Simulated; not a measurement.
# C3H9AlO3: single points with varied inputs, part 2 of 2

Gaussian basis; the settings change from run to run.

### Step 8. r2SCAN0/aug-pcseg-2

Set apart from the defaults: density fitting with cc-pVTZ-jkfit, D3(BJ) dispersion.

File in.yaml:

```yaml
crystal:
  periodic: [false, false, false]
  atoms:
    - {symbol: C, position_ang: [-2.680741, 0.860610, -0.349402]}
    - {symbol: O, position_ang: [-1.673646, -0.079802, -0.110700]}
    - {symbol: Al, position_ang: [-0.001481, -0.001497, 0.002868]}
    - {symbol: O, position_ang: [0.884675, -1.392790, 0.309709]}
    - {symbol: C, position_ang: [0.553184, -2.735591, 0.515889]}
    - {symbol: O, position_ang: [0.784535, 1.468135, -0.190762]}
    - {symbol: C, position_ang: [2.123322, 1.870759, -0.158199]}
    - {symbol: H, position_ang: [-3.376997, 0.888019, 0.495571]}
    - {symbol: H, position_ang: [-2.284423, 1.871879, -0.497316]}
    - {symbol: H, position_ang: [-3.248930, 0.583392, -1.243714]}
    - {symbol: H, position_ang: [-0.527036, -2.914299, 0.463089]}
    - {symbol: H, position_ang: [1.039306, -3.362487, -0.239199]}
    - {symbol: H, position_ang: [0.904696, -3.062312, 1.500358]}
    - {symbol: H, position_ang: [2.807972, 1.036854, 0.035327]}
    - {symbol: H, position_ang: [2.270804, 2.621369, 0.625589]}
    - {symbol: H, position_ang: [2.402060, 2.325162, -1.114909]}
basis:
  gaussian: {orbitals: aug-pcseg-2, fitting: {mean_field: cc-pVTZ-jkfit}}
hamiltonian: {xc: {name: r2SCAN0}, dispersion: d3bj}
output: {forces: true}
```

Launch:

```sh
$ dft run in.yaml --threads 2 --pin off --events-out ev --progress --plain --max-ram 32768MiB --backend cuda --devices 0, --max-vram 18GiB
```

Output, shortened:

```text
Warning: the engine holds no damping parameters fitted to this dispersion correction and functional, so the run takes those fitted to r2scan0 beside the three-body term, which d3bj leaves out (hamiltonian.dispersion, under Limitations)
Functional definition: r2SCAN0
  name "r2SCAN0"
  cite "Bursch, Neugebauer, Ehlert & Grimme, J. Chem. Phys. 156, 134105 (2022) doi:10.1063/5.0086040"
  cite "Furness, Kaplan, Ning, Perdew & Sun, J. Phys. Chem. Lett. 11, 8208 (2020) doi:10.1021/acs.jpclett.0c02405"
  cite "Furness, Kaplan, Ning, Perdew & Sun, J. Phys. Chem. Lett. 11, 9248 (2020) doi:10.1021/acs.jpclett.0c03077"
  parent r2scan
[...]
865 factors; integrals over basis functions are off by at most 7.9e-1 eV
[...]
mean field -15996.43958282 eV, -587.8583118926 hartree, gradient 1.2e-5 eV, S^2 0.000000; 0 other end points of the search recorded, 0 dependent functions left out
[...]
reference -15996.43960543 eV, -587.8583127234 hartree; 32, 32 occupied and 501, 501 virtual orbitals, 865 factors
[...]
Atom 5 at     0.784535     1.468135    -0.190762 Å, force     0.019841    -0.169960     0.031196 eV/Å
Atom 6 at     2.123322     1.870759    -0.158199 Å, force     0.117334     0.071257    -0.003766 eV/Å
Atom 7 at    -3.376997     0.888019     0.495571 Å, force     0.145277    -0.011556    -0.164526 eV/Å
Atom 8 at    -2.284423     1.871879    -0.497316 Å, force    -0.052836    -0.197777     0.030856 eV/Å
Atom 9 at    -3.248930     0.583392    -1.243714 Å, force     0.120104     0.048545     0.177598 eV/Å
Atom 10 at    -0.527036    -2.914299     0.463089 Å, force     0.199090     0.055828     0.006101 eV/Å
Atom 11 at     1.039306    -3.362487    -0.239199 Å, force    -0.094369     0.133084     0.146798 eV/Å
Atom 12 at     0.904696    -3.062312     1.500358 Å, force    -0.068092     0.074399    -0.195143 eV/Å
Atom 13 at     2.807972     1.036854     0.035327 Å, force    -0.146261     0.142040    -0.034977 eV/Å
Atom 14 at     2.270804     2.621369     0.625589 Å, force    -0.038370    -0.151823    -0.154096 eV/Å
Atom 15 at     2.402060     2.325162    -1.114909 Å, force    -0.064067    -0.093440     0.188103 eV/Å
Dipole moment:     0.000056     0.000013     0.000148 e Å
```

Wall time 13 s (1 × H100 (card shared with other runs) with 2 threads of AMD EPYC 7R13, shared host); peak host memory 1.1 GiB.

Largest force 0.220 eV/Å, dipole 0.00 D.

### Step 9. r2SCAN/aug-cc-pVTZ

Options: D3(BJ) with three-body dispersion.

Changes to in.yaml since step 8:

```diff
@@ -20,4 +20,4 @@
 basis:
-  gaussian: {orbitals: aug-pcseg-2, fitting: {mean_field: cc-pVTZ-jkfit}}
-hamiltonian: {xc: {name: r2SCAN0}, dispersion: d3bj}
+  gaussian: {orbitals: aug-cc-pVTZ}
+hamiltonian: {xc: {name: r2SCAN}, dispersion: d3bjatm}
 output: {forces: true}
```

Same command.

Output, shortened:

```text
Functional definition: r2SCAN
  name "r2SCAN"
  cite "Furness, Kaplan, Ning, Perdew & Sun, J. Phys. Chem. Lett. 11, 8208 (2020) doi:10.1021/acs.jpclett.0c02405"
  cite "Furness, Kaplan, Ning, Perdew & Sun, J. Phys. Chem. Lett. 11, 9248 (2020) doi:10.1021/acs.jpclett.0c03077"
  parent r2scan
[...]
2176 factors; their error is unknown
[...]
mean field -15997.58111851 eV, -587.9002625553 hartree, gradient 6.2e-5 eV, S^2 0.000000; 0 other end points of the search recorded, 0 dependent functions left out
[...]
reference -15997.58114599 eV, -587.9002635653 hartree; 32, 32 occupied and 501, 501 virtual orbitals, 2176 factors
Total energy: -15997.66404201 eV, -587.9033099378 hartree
Atom 0 at    -2.680741     0.860610    -0.349402 Å, force    -0.265570     0.234866    -0.060808 eV/Å
Atom 1 at    -1.673646    -0.079802    -0.110700 Å, force    -0.023603    -0.244353     0.040505 eV/Å
[...]
Atom 6 at     2.123322     1.870759    -0.158199 Å, force     0.342109     0.113198     0.006101 eV/Å
Atom 7 at    -3.376997     0.888019     0.495571 Å, force     0.010916    -0.003515    -0.010758 eV/Å
Atom 8 at    -2.284423     1.871879    -0.497316 Å, force     0.005574    -0.004295     0.001287 eV/Å
Atom 9 at    -3.248930     0.583392    -1.243714 Å, force     0.009218     0.000756     0.012726 eV/Å
Atom 10 at    -0.527036    -2.914299     0.463089 Å, force     0.000937     0.006688    -0.000760 eV/Å
Atom 11 at     1.039306    -3.362487    -0.239199 Å, force    -0.004625     0.010858     0.009767 eV/Å
Atom 12 at     0.904696    -3.062312     1.500358 Å, force    -0.003013     0.007153    -0.013444 eV/Å
Atom 13 at     2.807972     1.036854     0.035327 Å, force    -0.006377    -0.002599     0.000189 eV/Å
Atom 14 at     2.270804     2.621369     0.625589 Å, force    -0.005191    -0.009955    -0.010759 eV/Å
Atom 15 at     2.402060     2.325162    -1.114909 Å, force    -0.006853    -0.005850     0.012526 eV/Å
Dipole moment:     0.000055     0.000021     0.000139 e Å
```

Wall time 16 s (1 × H100 (card shared with other runs) with 2 threads of AMD EPYC 7R13, shared host); peak host memory 1.1 GiB.

Largest force 0.360 eV/Å, dipole 0.00 D.

### Step 10. RPBE/def2-TZVP

Changes to in.yaml since step 9:

```diff
@@ -20,4 +20,3 @@
 basis:
-  gaussian: {orbitals: aug-cc-pVTZ}
-hamiltonian: {xc: {name: r2SCAN}, dispersion: d3bjatm}
-output: {forces: true}
+  gaussian: {orbitals: def2-TZVP}
+hamiltonian: {xc: {name: RPBE}}
```

Same command.

Output:

```text
Functional definition: RPBE
  name "RPBE"
  cite "Hammer, Hansen & Nørskov, Phys. Rev. B 59, 7413 (1999) doi:10.1103/PhysRevB.59.7413"
  cite "Perdew, Burke & Ernzerhof, Phys. Rev. Lett. 77, 3865 (1996) doi:10.1103/PhysRevLett.77.3865"
  parameter kappa = 0.804
  parameter beta = 0.06672455060314922
  exchange = rpbe_x(kappa = kappa, mu = beta*pi^2/3)
  correlation = pbe_c(beta = beta)
1648 factors; their error is unknown
mean field evaluation 1: about -15979.0931 eV, gradient 1.1e2 eV
mean field evaluation 2: about -15902.8415 eV, gradient 2.2e2 eV
mean field evaluation 4: about -16001.8252 eV, gradient 1.6e1 eV
mean field evaluation 8: about -16002.3099 eV, gradient 2.0e-1 eV
mean field evaluation 16: about -16002.2670 eV, gradient 7.3e-4 eV
mean field -16002.26703552 eV, -588.0724668293 hartree, gradient 5.3e-5 eV, S^2 0.000000; 0 other end points of the search recorded, 0 dependent functions left out
reference -16002.26709742 eV, -588.0724691039 hartree; 32, 32 occupied and 245, 245 virtual orbitals, 1648 factors
Total energy: -16002.26709742 eV, -588.0724691039 hartree
```

It took 6 s on 1 × H100 (card shared with other runs) with 2 threads of AMD EPYC 7R13, shared host; peak host memory 0.81 GiB.

### Step 11. The runs in one table

| level | charge | multiplicity | geometry | functions | energy (eV) | time |
| --- | --- | --- | --- | --- | --- | --- |
| PBE0-DH/pcseg-2 | 0 | 1 | shaken | 340 | -15979.725 | 11 s |
| wB97/def2-TZVPD | 0 | 1 | scaled | 355 | -16000.910 | 6 s |
| wB97/def2-mTZVPP | 0 | 1 | relaxed | 196 | -16001.074 | 7.5 s |
| RPBE/cc-pVTZ-DK | 0 | 1 | shaken | 340 | -16019.055 | 5.5 s |
| MP2/def2-mTZVPP | 0 | 1 | relaxed | 196 | -15966.160 | 7.5 s |
| wB97X-V/x2c-TZVPPall | 0 | 3 | relaxed | 354 | -16010.219 | 49 s |
| r2SCAN0/aug-pcseg-2 | 0 | 1 | relaxed | 533 | -15996.535 | 13 s |
| r2SCAN/aug-cc-pVTZ | 0 | 1 | relaxed | 533 | -15997.664 | 16 s |
| RPBE/def2-TZVP | 0 | 1 | relaxed | 277 | -16002.267 | 6 s |

### Step 12. Outcome

This closing draws on all 2 parts.

```
                                         quantity                       value
                                             runs                           9
                                         quickest      RPBE/cc-pVTZ-DK, 5.5 s
                                          slowest  wB97X-V/x2c-TZVPPall, 49 s
spread of total energies, same state and geometry                     36.1 eV
                  dipole, same state and geometry              0.00 to 0.00 D
```

In words: wB97X-V/x2c-TZVPPall took 9 times as long as RPBE/cc-pVTZ-DK. The jobs differ in tasks and options as well as level. The totals spread over 36 eV; they can't be compared across methods or bases. At the PBE0-D4/def2-TZVP geometry and in the same state, runs without warnings or point charges leave forces up to 0.37 eV/Å (wB97/def2-mTZVPP), against 20.8 eV/Å where the atoms were moved.
